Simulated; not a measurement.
# WCl6: the cost of one run

Program: an electronic-structure code. Level of theory: DFT PBE, scalar-relativistic, plane waves, PAW. These are calculated values, not measurements.

2 further runs of the same task are left out: 1 that didn't finish, 1 set aside as unsound or not needed.

### 1 The system as given

It takes space group R-3 (No. 148, trigonal). The conventional cell has a = 6.858 Å, b = 6.858 Å, c = 18.273 Å, α = 90.00°, β = 90.00°, γ = 120.00°. Around W (site symmetry -3) lie 6 Cl at 2.31 Å. Cl (site symmetry 1) is surrounded by 1 W at 2.31 Å.

As a file:

```cif
data_structure
_symmetry_space_group_name_H-M 'R-3:H'
_symmetry_Int_Tables_number 148
_cell_length_a 6.8581
_cell_length_b 6.8581
_cell_length_c 18.2728
_cell_angle_alpha 90.000
_cell_angle_beta 90.000
_cell_angle_gamma 120.000
_cell_volume 744.30
loop_
_atom_site_label
_atom_site_type_symbol
_atom_site_symmetry_multiplicity
_atom_site_Wyckoff_symbol
_atom_site_fract_x
_atom_site_fract_y
_atom_site_fract_z
_atom_site_occupancy
W1 W 3 a 0.00000 0.00000 0.00000 1
Cl1 Cl 18 f 0.94940 0.59885 0.26048 1
```

At a tolerance of 0.02 Å it has space group R-3 (No. 148); it has 35.44 Å³/atom, an uncorrected energy of -0.92 eV/atom over the elements.

### 2 Static run: bands, density of states and charges

File input.yaml:

```yaml
crystal:
  lattice:
    - [3.4290596009, 1.9797684836, 6.0909240837]
    - [-3.4290596009, 1.9797684836, 6.0909240837]
    - [0.0, -3.9595369673, 6.0909240837]
  atoms:
    - { symbol: W, position: [0.0, 0.0, 0.0] }
    - { symbol: Cl, position: [0.3383700167, 0.0900624494, 0.7901145119] }
    - { symbol: Cl, position: [0.7901145119, 0.3383700167, 0.0900624494] }
    - { symbol: Cl, position: [0.0900624494, 0.7901145119, 0.3383700167] }
    - { symbol: Cl, position: [0.6616299833, 0.9099375506, 0.2098854881] }
    - { symbol: Cl, position: [0.2098854881, 0.6616299833, 0.9099375506] }
    - { symbol: Cl, position: [0.9099375506, 0.2098854881, 0.6616299833] }
basis:
  ecutwfc: 420
kpoints:
  mp_grid: { grid: [6, 6, 6] }
  band_path:
    path:
      - [[0.0, 0.0, 0.0], [-0.5, -0.5, -0.5], [-0.5, -0.23709885, -0.76290115]]
      - [[-0.23709885, 0.23709885, -0.5], [0.0, 0.0, -0.5], [0.0, 0.0, 0.0], [0.0, 0.36854943, -0.36854943]]
      - [[-0.36854943, 0.0, -0.63145057], [-0.5, 0.0, -0.5], [0.0, 0.0, 0.0]]
    npoints: 14
hamiltonian:
  xc: pbe
scf:
  occupations: { method: gaussian, width: 0.02 }
  n_extra_bands: 17
output:
  forces: true
  stress: true
  eigenvalues: true
  populations: true
  dos: { projected: true, de: 0.02, nscf_kmesh: { grid: [9, 9, 9] } }
  bader: true
  write_density: true
  write_potential: true
  elf: true
  volumetric_format: npy
```

The run is started by

```sh
dft run input.yaml --threads 1 --pin off --max-ram 2560MiB --backend cpu --events-out ev --progress --plain --runs-dir out
```

What time and memory should one allow on 1 thread of Arm Neoverse V2, shared host?

About 2.9 min, with a peak of 0.99 GiB.
